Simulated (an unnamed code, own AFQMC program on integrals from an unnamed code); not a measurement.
# CH4Ge (singlet): quantum Monte Carlo beside coupled cluster at scale of all distances = 2.438, 6-31G, part 2 of 3

unnamed code, Gaussian basis, and an in-house AFQMC program on its integrals; all values are calculated; 6-31G, frozen cores. Earlier steps stand in the parts before.

## Step 8: CCSD(T) on RHF

File in.yaml:

```yaml
crystal:
  periodic: [false, false, false]
  atoms:
    - {symbol: Ge, position_ang: [0.000000, 0.034958, 0.668846]}
    - {symbol: C, position_ang: [0.000000, -0.362409, -4.100245]}
    - {symbol: H, position_ang: [0.000004, 3.428145, 2.299305]}
    - {symbol: H, position_ang: [3.041498, -1.874086, 1.766785]}
    - {symbol: H, position_ang: [-3.041502, -1.874078, 1.766784]}
    - {symbol: H, position_ang: [0.000003, 2.119139, -5.176230]}
basis:
  gaussian: {orbitals: 6-31G}
magnetization: {spin_polarized: false}
correlation: {method: ccsd_t, electrons: outside_noble_gas, hamiltonian_folder: ham}
```

Launch:

```
dft run in.yaml --threads 1 --pin off --events-out ev --progress --plain --max-ram 1382MiB
```

Log:

```text
Functional definition: HF
  name "HF"
  cite "Fock, Z. Phys. 61, 126 (1930) doi:10.1007/BF01340294"
  parent pbe
  exchange = exact_x
  correlation = 0
514 factors; integrals over basis functions are off by at most 5.2e-4 eV
mean field evaluation 1: about -57508.4884 eV, gradient 3.6e1 eV
mean field evaluation 2: about -57508.4941 eV, gradient 3.6e1 eV
mean field evaluation 4: about -57423.5402 eV, gradient 1.3e2 eV
mean field evaluation 8: about -57526.6428 eV, gradient 3.7e0 eV
mean field evaluation 16: about -57528.0421 eV, gradient 5.4e-5 eV
mean field evaluation 32: about -57523.1119 eV, gradient 3.2e1 eV
mean field evaluation 64: about -57527.7064 eV, gradient 2.1e-6 eV
mean field evaluation 96: about -57525.9683 eV, gradient 3.3e0 eV
mean field evaluation 128: about -57527.8721 eV, gradient 4.8e0 eV
mean field evaluation 160: about -57527.5631 eV, gradient 4.2e0 eV
mean field evaluation 192: about -57521.3418 eV, gradient 1.5e1 eV
mean field evaluation 224: about -57527.9754 eV, gradient 4.2e-1 eV
mean field evaluation 256: about -57525.7049 eV, gradient 4.8e0 eV
mean field evaluation 288: about -57527.8186 eV, gradient 9.9e-1 eV
mean field evaluation 320: about -57527.8013 eV, gradient 1.1e-1 eV
mean field evaluation 352: about -57521.2890 eV, gradient 2.1e1 eV
mean field evaluation 384: about -57522.9960 eV, gradient 1.0e1 eV
mean field evaluation 416: about -57527.7885 eV, gradient 7.9e-2 eV
mean field evaluation 448: about -57523.1535 eV, gradient 1.1e1 eV
mean field evaluation 480: about -57525.0389 eV, gradient 1.3e0 eV
mean field evaluation 512: about -57526.3064 eV, gradient 3.4e0 eV
mean field evaluation 544: about -57525.8049 eV, gradient 3.2e0 eV
mean field evaluation 576: about -57526.0653 eV, gradient 2.7e-1 eV
mean field evaluation 608: about -57523.7712 eV, gradient 9.4e0 eV
mean field evaluation 640: about -57527.9488 eV, gradient 4.1e-1 eV
mean field evaluation 672: about -57527.7845 eV, gradient 3.5e-4 eV
mean field evaluation 704: about -57527.6213 eV, gradient 3.9e0 eV
mean field evaluation 736: about -57527.9584 eV, gradient 1.5e-1 eV
mean field evaluation 768: about -57521.3197 eV, gradient 7.2e0 eV
mean field evaluation 800: about -57524.9294 eV, gradient 1.7e0 eV
mean field evaluation 832: about -57518.2330 eV, gradient 1.7e1 eV
mean field evaluation 864: about -57526.1604 eV, gradient 1.8e0 eV
mean field evaluation 896: about -57526.1984 eV, gradient 7.1e0 eV
mean field evaluation 928: about -57527.9341 eV, gradient 3.4e-3 eV
mean field evaluation 960: about -57527.8609 eV, gradient 1.2e0 eV
mean field evaluation 992: about -57523.0235 eV, gradient 1.1e1 eV
mean field evaluation 1024: about -57521.2129 eV, gradient 8.5e0 eV
mean field evaluation 1056: about -57519.3019 eV, gradient 5.0e-2 eV
mean field evaluation 1088: about -57517.1256 eV, gradient 3.1e1 eV
mean field evaluation 1120: about -57521.7649 eV, gradient 1.5e1 eV
mean field evaluation 1152: about -57524.9567 eV, gradient 1.6e0 eV
mean field evaluation 1184: about -57525.1872 eV, gradient 3.3e0 eV
mean field evaluation 1216: about -57523.4409 eV, gradient 1.4e1 eV
mean field evaluation 1248: about -57527.7532 eV, gradient 4.2e0 eV
mean field evaluation 1280: about -57527.9053 eV, gradient 1.1e-1 eV
mean field evaluation 1312: about -57527.9045 eV, gradient 1.3e-1 eV
mean field evaluation 1344: about -57527.9023 eV, gradient 1.3e-1 eV
mean field evaluation 1376: about -57519.5050 eV, gradient 1.7e1 eV
mean field evaluation 1408: about -57522.7812 eV, gradient 1.5e1 eV
mean field evaluation 1440: about -57522.2338 eV, gradient 1.7e0 eV
mean field evaluation 1472: about -57524.3406 eV, gradient 7.3e0 eV
mean field evaluation 1504: about -57527.6926 eV, gradient 7.3e-1 eV
mean field evaluation 1536: about -57527.7061 eV, gradient 6.9e-2 eV
mean field evaluation 1568: about -57527.6588 eV, gradient 8.0e-1 eV
mean field evaluation 1600: about -57527.6487 eV, gradient 2.2e-4 eV
mean field evaluation 1632: about -57527.4926 eV, gradient 1.2e-1 eV
mean field evaluation 1664: about -57527.4878 eV, gradient 1.0e-1 eV
mean field evaluation 1696: about -57526.2850 eV, gradient 3.8e0 eV
mean field evaluation 1728: about -57524.6510 eV, gradient 1.3e0 eV
mean field evaluation 1760: about -57524.4724 eV, gradient 3.8e0 eV
mean field evaluation 1792: about -57522.1396 eV, gradient 7.5e-1 eV
mean field evaluation 1824: about -57527.1127 eV, gradient 5.7e0 eV
mean field evaluation 1856: about -57527.4628 eV, gradient 2.7e-1 eV
mean field evaluation 1888: about -57527.4657 eV, gradient 7.0e-1 eV
mean field evaluation 1920: about -57520.8713 eV, gradient 1.8e1 eV
mean field evaluation 1952: about -57523.3710 eV, gradient 1.1e1 eV
mean field evaluation 1984: about -57524.8016 eV, gradient 1.6e0 eV
mean field evaluation 2016: about -57527.7886 eV, gradient 8.9e-6 eV
mean field evaluation 2048: about -57527.8611 eV, gradient 2.2e-1 eV
mean field -57528.04213745 eV, -2114.1165546438 hartree, gradient 4.2e-6 eV, S^2 0.000000; 28 other end points of the search recorded, 0 dependent functions left out; unrestricted orbitals would lower it
mean field evaluation 2080: about -57541.5796 eV, gradient 3.1e-3 eV
mean field evaluation 2112: about -57527.0781 eV, gradient 5.3e-2 eV
mean field evaluation 2144: about -57528.3251 eV, gradient 2.0e0 eV
mean field evaluation 2176: about -57541.5092 eV, gradient 1.8e-1 eV
mean field evaluation 2208: about -57542.8909 eV, gradient 1.5e-1 eV
mean field evaluation 2240: about -57456.3256 eV, gradient 7.4e1 eV
mean field evaluation 2272: about -57542.3839 eV, gradient 5.6e0 eV
mean field evaluation 2304: about -57542.8914 eV, gradient 3.2e-2 eV
mean field evaluation 2336: about -57542.8885 eV, gradient 2.8e-1 eV
mean field evaluation 2368: about -57542.8358 eV, gradient 1.2e-1 eV
mean field evaluation 2400: about -57542.1800 eV, gradient 4.6e-1 eV
mean field evaluation 2432: about -57542.8216 eV, gradient 1.1e-3 eV
mean field evaluation 2464: about -57542.9052 eV, gradient 9.7e-4 eV
mean field evaluation 2496: about -57532.4663 eV, gradient 1.3e1 eV
mean field evaluation 2528: about -57541.2244 eV, gradient 4.2e0 eV
mean field evaluation 2560: about -57542.3380 eV, gradient 2.7e-1 eV
mean field evaluation 2592: about -57542.5286 eV, gradient 4.2e0 eV
mean field evaluation 2624: about -57539.5638 eV, gradient 1.4e1 eV
mean field evaluation 2656: about -57542.8911 eV, gradient 2.1e-1 eV
mean field evaluation 2688: about -57542.8761 eV, gradient 2.9e-1 eV
mean field evaluation 2720: about -57542.3390 eV, gradient 2.9e-1 eV
mean field evaluation 2752: about -57542.8870 eV, gradient 5.0e-2 eV
mean field evaluation 2784: about -57542.3782 eV, gradient 1.3e-1 eV
mean field evaluation 2816: about -57542.8695 eV, gradient 1.7e-1 eV
mean field evaluation 2848: about -57542.8876 eV, gradient 7.8e-3 eV
mean field evaluation 2880: about -57527.0785 eV, gradient 3.4e-5 eV
mean field evaluation 2912: about -57527.0785 eV, gradient 2.3e-6 eV
mean field evaluation 2944: about -57527.0785 eV, gradient 1.8e-5 eV
determinant -57528.04213745 eV, -2114.1165546438 hartree, with singles and doubles -57539.05994758 eV, -2114.5214516979 hartree
determinant -57527.97513558 eV, -2114.1140923705 hartree, with singles and doubles -57539.00921874 eV, -2114.5195874473 hartree
determinant -57527.95616796 eV, -2114.1133953234 hartree, with singles and doubles -57539.06576952 eV, -2114.5216656501 hartree
determinant -57527.93409058 eV, -2114.1125839947 hartree, with singles and doubles -57538.81426488 eV, -2114.5124230254 hartree
determinant -57527.88221602 eV, -2114.1106776396 hartree, with singles and doubles -57538.92286548 eV, -2114.5164140237 hartree
determinant -57527.87935672 eV, -2114.1105725624 hartree, with singles and doubles -57538.82225963 eV, -2114.5127168270 hartree
determinant -57527.78855644 eV, -2114.1072357137 hartree, with singles and doubles -57538.68891319 eV, -2114.5078164358 hartree
determinant -57527.78448236 eV, -2114.1070859940 hartree, with singles and doubles -57538.69222231 eV, -2114.5079380435 hartree
determinant -57527.70636124 eV, -2114.1042150956 hartree, with singles and doubles -57539.40668389 eV, -2114.5341940222 hartree
determinant -57527.64869128 eV, -2114.1020957636 hartree, with singles and doubles -57539.15823157 eV, -2114.5250635680 hartree
determinant -57526.13000571 eV, -2114.0462850985 hartree, with no singles and doubles
determinant -57525.61327432 eV, -2114.0272955701 hartree, with no singles and doubles
determinant -57528.04213745 eV, -2114.1165546438 hartree, with no singles and doubles
determinant -57527.97513558 eV, -2114.1140923705 hartree, with no singles and doubles
determinant -57527.95616796 eV, -2114.1133953234 hartree, with no singles and doubles
determinant -57527.88221602 eV, -2114.1106776396 hartree, with no singles and doubles
determinant -57527.70636124 eV, -2114.1042150956 hartree, with singles and doubles -57576.18485918 eV, -2115.8857670351 hartree
determinant -57527.64869128 eV, -2114.1020957636 hartree, with no singles and doubles
determinant -57527.07847333 eV, -2114.0811406407 hartree, with singles and doubles -57539.57194344 eV, -2114.5402671988 hartree
determinant -57527.07847333 eV, -2114.0811406407 hartree, with singles and doubles -57569.18024909 eV, -2115.6283523622 hartree
mean field evaluation 2976: about -57524.8940 eV, gradient 5.4e-5 eV
determinant -57524.89402838 eV, -2114.0008637694 hartree, with singles and doubles -57538.08383122 eV, -2114.4855800832 hartree
determinant -57524.89402838 eV, -2114.0008637694 hartree, with no singles and doubles
unrestricted determinant -57542.90517319 eV, -2114.6627611327 hartree, S^2 3.9229
15 core orbitals not correlated: weight in the atoms' cores, before any rotation towards them, 1.000 or more for the frozen orbitals, at most 0.000 for the correlated occupied ones
reference -57527.70636124 eV, -2114.1042150956 hartree; 6, 6 occupied and 25, 25 virtual orbitals, 514 factors
second order -11.00423264 eV of doubles, -0.00000000 eV of singles
cycle   1  -7.26190259 eV  change    -2.7e0 eV  update   3.0e-1
cycle   2  -9.02995284 eV  change    -1.8e0 eV  update   2.4e-1
cycle   3  -10.22308921 eV  change    -1.2e0 eV  update   2.0e-1
cycle   4  -11.06646106 eV  change   -8.4e-1 eV  update   1.7e-1
cycle   5  -11.70032158 eV  change   -6.3e-1 eV  update   1.6e-1
cycle   6  -12.20646366 eV  change   -5.1e-1 eV  update   1.5e-1
cycle   7  -12.63059105 eV  change   -4.2e-1 eV  update   1.4e-1
cycle   8  -12.99883447 eV  change   -3.7e-1 eV  update   1.4e-1
cycle   9  -13.32695078 eV  change   -3.3e-1 eV  update   1.3e-1
cycle  10  -13.62526787 eV  change   -3.0e-1 eV  update   1.3e-1
cycle  11  -13.90120413 eV  change   -2.8e-1 eV  update   1.3e-1
cycle  12  -14.16064093 eV  change   -2.6e-1 eV  update   1.3e-1
cycle  13  -14.40868352 eV  change   -2.5e-1 eV  update   1.3e-1
cycle  14  -14.65012029 eV  change   -2.4e-1 eV  update   1.3e-1
cycle  15  -14.88971208 eV  change   -2.4e-1 eV  update   1.3e-1
cycle  16  -15.13239698 eV  change   -2.4e-1 eV  update   1.4e-1
cycle  17  -15.38345365 eV  change   -2.5e-1 eV  update   1.5e-1
cycle  18  -15.64865541 eV  change   -2.7e-1 eV  update   1.6e-1
cycle  19  -15.87654357 eV  change   -2.3e-1 eV  update   1.4e-1
cycle  20  -16.12479641 eV  change   -2.5e-1 eV  update   1.6e-1
cycle  21  -16.39622525 eV  change   -2.7e-1 eV  update   1.7e-1
cycle  22  -16.69566481 eV  change   -3.0e-1 eV  update   1.9e-1
cycle  23  -17.02900316 eV  change   -3.3e-1 eV  update   2.1e-1
cycle  24  -17.40311798 eV  change   -3.7e-1 eV  update   2.4e-1
cycle  25  -17.82600729 eV  change   -4.2e-1 eV  update   2.7e-1
cycle  26  -18.30693974 eV  change   -4.8e-1 eV  update   3.0e-1
cycle  27  -18.73642094 eV  change   -4.3e-1 eV  update   2.8e-1
cycle  28  -19.21996563 eV  change   -4.8e-1 eV  update   3.1e-1
cycle  29  -19.76298668 eV  change   -5.4e-1 eV  update   3.5e-1
cycle  30  -20.37314805 eV  change   -6.1e-1 eV  update   3.9e-1
cycle  31  -21.05906867 eV  change   -6.9e-1 eV  update   4.4e-1
cycle  32  -21.82988469 eV  change   -7.7e-1 eV  update   4.9e-1
cycle  33  -22.69481618 eV  change   -8.6e-1 eV  update   5.5e-1
cycle  34  -23.66256428 eV  change   -9.7e-1 eV  update   6.1e-1
cycle  35  -24.48861543 eV  change   -8.3e-1 eV  update   5.4e-1
cycle  36  -25.39079102 eV  change   -9.0e-1 eV  update   5.8e-1
cycle  37  -26.36784793 eV  change   -9.8e-1 eV  update   6.3e-1
cycle  38  -27.41836508 eV  change    -1.1e0 eV  update   6.7e-1
cycle  39  -28.53892494 eV  change    -1.1e0 eV  update   7.1e-1
cycle  40  -29.72323130 eV  change    -1.2e0 eV  update   7.5e-1
cycle  41  -30.96155374 eV  change    -1.2e0 eV  update   7.8e-1
cycle  42  -32.24043679 eV  change    -1.3e0 eV  update   8.0e-1
cycle  43  -33.22100722 eV  change   -9.8e-1 eV  update   6.4e-1
cycle  44  -34.21205652 eV  change   -9.9e-1 eV  update   6.4e-1
cycle  45  -35.20128358 eV  change   -9.9e-1 eV  update   6.4e-1
cycle  46  -36.17715874 eV  change   -9.8e-1 eV  update   6.3e-1
cycle  47  -37.12847656 eV  change   -9.5e-1 eV  update   6.1e-1
cycle  48  -38.04451451 eV  change   -9.2e-1 eV  update   5.9e-1
cycle  49  -38.91539211 eV  change   -8.7e-1 eV  update   5.6e-1
cycle  50  -39.73247175 eV  change   -8.2e-1 eV  update   5.3e-1
cycle  51  -40.48871846 eV  change   -7.6e-1 eV  update   4.9e-1
cycle  52  -41.17896722 eV  change   -6.9e-1 eV  update   4.5e-1
cycle  53  -41.80006730 eV  change   -6.2e-1 eV  update   4.1e-1
cycle  54  -42.35089281 eV  change   -5.5e-1 eV  update   3.7e-1
cycle  55  -42.83222612 eV  change   -4.8e-1 eV  update   3.3e-1
cycle  56  -43.24653548 eV  change   -4.1e-1 eV  update   2.9e-1
cycle  57  -43.59767791 eV  change   -3.5e-1 eV  update   2.5e-1
cycle  58  -43.89056178 eV  change   -2.9e-1 eV  update   2.1e-1
cycle  59  -44.13080236 eV  change   -2.4e-1 eV  update   1.8e-1
cycle  60  -44.32439737 eV  change   -1.9e-1 eV  update   1.5e-1
cycle  61  -44.47744223 eV  change   -1.5e-1 eV  update   1.3e-1
cycle  62  -44.59589651 eV  change   -1.2e-1 eV  update   1.1e-1
cycle  63  -44.68540530 eV  change   -9.0e-2 eV  update   8.7e-2
cycle  64  -44.75117401 eV  change   -6.6e-2 eV  update   7.1e-2
cycle  65  -44.79789095 eV  change   -4.7e-2 eV  update   5.8e-2
cycle  66  -44.94679793 eV  change   -1.5e-1 eV  update   4.7e-2
cycle  67  -44.80795730 eV  change    1.4e-1 eV  update   1.8e-2
cycle  68  -44.70013053 eV  change    1.1e-1 eV  update   1.7e-2
cycle  69  -44.48469784 eV  change    2.2e-1 eV  update   1.9e-2
cycle  70  -44.53839264 eV  change   -5.4e-2 eV  update   1.9e-2
cycle  71  -44.58669487 eV  change   -4.8e-2 eV  update   2.5e-2
cycle  72  -44.71886950 eV  change   -1.3e-1 eV  update   2.5e-2
cycle  73  -45.10545915 eV  change   -3.9e-1 eV  update   2.3e-2
cycle  74  -45.38195439 eV  change   -2.8e-1 eV  update   3.2e-2
cycle  75  -45.83792707 eV  change   -4.6e-1 eV  update   1.3e-2
cycle  76  -45.86980627 eV  change   -3.2e-2 eV  update   1.2e-2
cycle  77  -46.71439325 eV  change   -8.4e-1 eV  update   1.1e-2
cycle  78  -46.69540619 eV  change    1.9e-2 eV  update   1.3e-2
cycle  79  -46.95984926 eV  change   -2.6e-1 eV  update   1.1e-2
cycle  80  -46.96173426 eV  change   -1.9e-3 eV  update   1.3e-2
cycle  81  -46.97660265 eV  change   -1.5e-2 eV  update   1.3e-2
cycle  82  -46.90467808 eV  change    7.2e-2 eV  update   1.3e-2
cycle  83  -47.10603324 eV  change   -2.0e-1 eV  update   1.1e-2
cycle  84  -47.37499427 eV  change   -2.7e-1 eV  update   9.3e-3
cycle  85  -48.23680616 eV  change   -8.6e-1 eV  update   6.8e-3
cycle  86  -47.45583822 eV  change    7.8e-1 eV  update   2.2e-2
cycle  87  -48.07447879 eV  change   -6.2e-1 eV  update   6.0e-3
cycle  88  -48.00517995 eV  change    6.9e-2 eV  update   1.6e-2
cycle  89  -48.05197945 eV  change   -4.7e-2 eV  update   1.4e-2
cycle  90  -48.16123976 eV  change   -1.1e-1 eV  update   7.9e-3
cycle  91  -48.34519607 eV  change   -1.8e-1 eV  update   2.8e-3
cycle  92  -48.38730855 eV  change   -4.2e-2 eV  update   2.1e-3
cycle  93  -48.48888315 eV  change   -1.0e-1 eV  update   1.8e-3
cycle  94  -48.47044120 eV  change    1.8e-2 eV  update   1.5e-3
cycle  95  -48.48449800 eV  change   -1.4e-2 eV  update   1.4e-3
cycle  96  -48.48547215 eV  change   -9.7e-4 eV  update   8.9e-4
cycle  97  -48.44882466 eV  change    3.7e-2 eV  update   5.2e-4
cycle  98  -48.46165515 eV  change   -1.3e-2 eV  update   4.2e-4
cycle  99  -48.46307570 eV  change   -1.4e-3 eV  update   2.7e-4
cycle 100  -48.46408866 eV  change   -1.0e-3 eV  update   2.2e-4
cycle 101  -48.46260887 eV  change    1.5e-3 eV  update   2.0e-4
cycle 102  -48.45950695 eV  change    3.1e-3 eV  update   1.9e-4
cycle 103  -48.46012469 eV  change   -6.2e-4 eV  update   1.7e-4
cycle 104  -48.46656014 eV  change   -6.4e-3 eV  update   1.5e-4
cycle 105  -48.47476589 eV  change   -8.2e-3 eV  update   1.2e-4
cycle 106  -48.47412574 eV  change    6.4e-4 eV  update   6.5e-5
cycle 107  -48.47367753 eV  change    4.5e-4 eV  update   5.8e-5
cycle 108  -48.47444477 eV  change   -7.7e-4 eV  update   4.9e-5
cycle 109  -48.47473328 eV  change   -2.9e-4 eV  update   4.1e-5
cycle 110  -48.47595461 eV  change   -1.2e-3 eV  update   3.3e-5
cycle 111  -48.47743760 eV  change   -1.5e-3 eV  update   2.4e-5
cycle 112  -48.47820097 eV  change   -7.6e-4 eV  update   1.8e-5
cycle 113  -48.47838855 eV  change   -1.9e-4 eV  update   1.4e-5
cycle 114  -48.47828056 eV  change    1.1e-4 eV  update   9.8e-6
cycle 115  -48.47823659 eV  change    4.4e-5 eV  update   8.7e-6
cycle 116  -48.47835403 eV  change   -1.2e-4 eV  update   7.8e-6
cycle 117  -48.47834235 eV  change    1.2e-5 eV  update   7.1e-6
cycle 118  -48.47830833 eV  change    3.4e-5 eV  update   6.9e-6
cycle 119  -48.47831429 eV  change   -6.0e-6 eV  update   7.0e-6
cycle 120  -48.47832965 eV  change   -1.5e-5 eV  update   6.9e-6
cycle 121  -48.47835911 eV  change   -2.9e-5 eV  update   6.9e-6
cycle 122  -48.47839244 eV  change   -3.3e-5 eV  update   6.8e-6
cycle 123  -48.47839644 eV  change   -4.0e-6 eV  update   6.7e-6
cycle 124  -48.47838953 eV  change    6.9e-6 eV  update   6.7e-6
cycle 125  -48.47837712 eV  change    1.2e-5 eV  update   6.7e-6
cycle 126  -48.47838649 eV  change   -9.4e-6 eV  update   6.7e-6
cycle 127  -48.47838514 eV  change    1.4e-6 eV  update   6.8e-6
cycle 128  -48.47841336 eV  change   -2.8e-5 eV  update   6.7e-6
cycle 129  -48.47836528 eV  change    4.8e-5 eV  update   6.5e-6
cycle 130  -48.47835038 eV  change    1.5e-5 eV  update   6.2e-6
cycle 131  -48.47838323 eV  change   -3.3e-5 eV  update   6.0e-6
cycle 132  -48.47838926 eV  change   -6.0e-6 eV  update   5.9e-6
cycle 133  -48.47826305 eV  change    1.3e-4 eV  update   5.7e-6
cycle 134  -48.47813138 eV  change    1.3e-4 eV  update   4.8e-6
cycle 135  -48.47808378 eV  change    4.8e-5 eV  update   4.0e-6
cycle 136  -48.47808987 eV  change   -6.1e-6 eV  update   3.6e-6
cycle 137  -48.47809259 eV  change   -2.7e-6 eV  update   3.3e-6
cycle 138  -48.47810660 eV  change   -1.4e-5 eV  update   2.9e-6
cycle 139  -48.47813126 eV  change   -2.5e-5 eV  update   2.8e-6
cycle 140  -48.47813073 eV  change    5.3e-7 eV  update   2.8e-6
cycle 141  -48.47813219 eV  change   -1.5e-6 eV  update   2.8e-6
cycle 142  -48.47813127 eV  change    9.2e-7 eV  update   2.8e-6
cycle 143  -48.47813551 eV  change   -4.2e-6 eV  update   2.8e-6
cycle 144  -48.47812504 eV  change    1.0e-5 eV  update   2.8e-6
cycle 145  -48.47812671 eV  change   -1.7e-6 eV  update   2.8e-6
cycle 146  -48.47812502 eV  change    1.7e-6 eV  update   2.8e-6
cycle 147  -48.47814103 eV  change   -1.6e-5 eV  update   2.8e-6
cycle 148  -48.47827988 eV  change   -1.4e-4 eV  update   2.7e-6
cycle 149  -48.47836611 eV  change   -8.6e-5 eV  update   2.1e-6
cycle 150  -48.47841818 eV  change   -5.2e-5 eV  update   1.7e-6
cycle 151  -48.47842502 eV  change   -6.8e-6 eV  update   1.4e-6
cycle 152  -48.47842667 eV  change   -1.7e-6 eV  update   1.2e-6
cycle 153  -48.47843561 eV  change   -8.9e-6 eV  update   9.8e-7
cycle 154  -48.47844407 eV  change   -8.5e-6 eV  update   7.2e-7
cycle 155  -48.47845780 eV  change   -1.4e-5 eV  update   6.1e-7
cycle 156  -48.47847211 eV  change   -1.4e-5 eV  update   4.6e-7
cycle 157  -48.47848035 eV  change   -8.2e-6 eV  update   3.7e-7
cycle 158  -48.47848339 eV  change   -3.0e-6 eV  update   3.1e-7
the amplitudes didn't converge, or were refused; trying again from the screening CCSD amplitudes
cycle   1  -48.47849401 eV  change    3.9e-6 eV  update   4.1e-6
cycle   2  -48.47849682 eV  change   -2.8e-6 eV  update   1.9e-6
cycle   3  -48.47850119 eV  change   -4.4e-6 eV  update   1.2e-6
cycle   4  -48.47850145 eV  change   -2.5e-7 eV  update   4.7e-7
cycle   5  -48.47850100 eV  change    4.5e-7 eV  update   3.8e-7
cycle   6  -48.47850058 eV  change    4.1e-7 eV  update   3.8e-7
cycle   7  -48.47850074 eV  change   -1.5e-7 eV  update   3.8e-7
cycle   8  -48.47850070 eV  change    3.7e-8 eV  update   3.8e-7
cycle   9  -48.47849908 eV  change    1.6e-6 eV  update   3.7e-7
cycle  10  -48.47849641 eV  change    2.7e-6 eV  update   3.2e-7
cycle  11  -48.47849615 eV  change    2.6e-7 eV  update   2.5e-7
cycle  12  -48.47849664 eV  change   -4.9e-7 eV  update   2.2e-7
Error: the amplitudes are taken to belong to another state. The largest doubles amplitude is 15.38, so the reference determinant is not the leading one
```

Wall time 42 s (1 thread of Intel Xeon Platinum 8488C (Sapphire Rapids), shared host).

The run stopped with an error; it gives no energy for the table.

This run also writes the integrals to the folder ham.

[end of part 2 of 3]
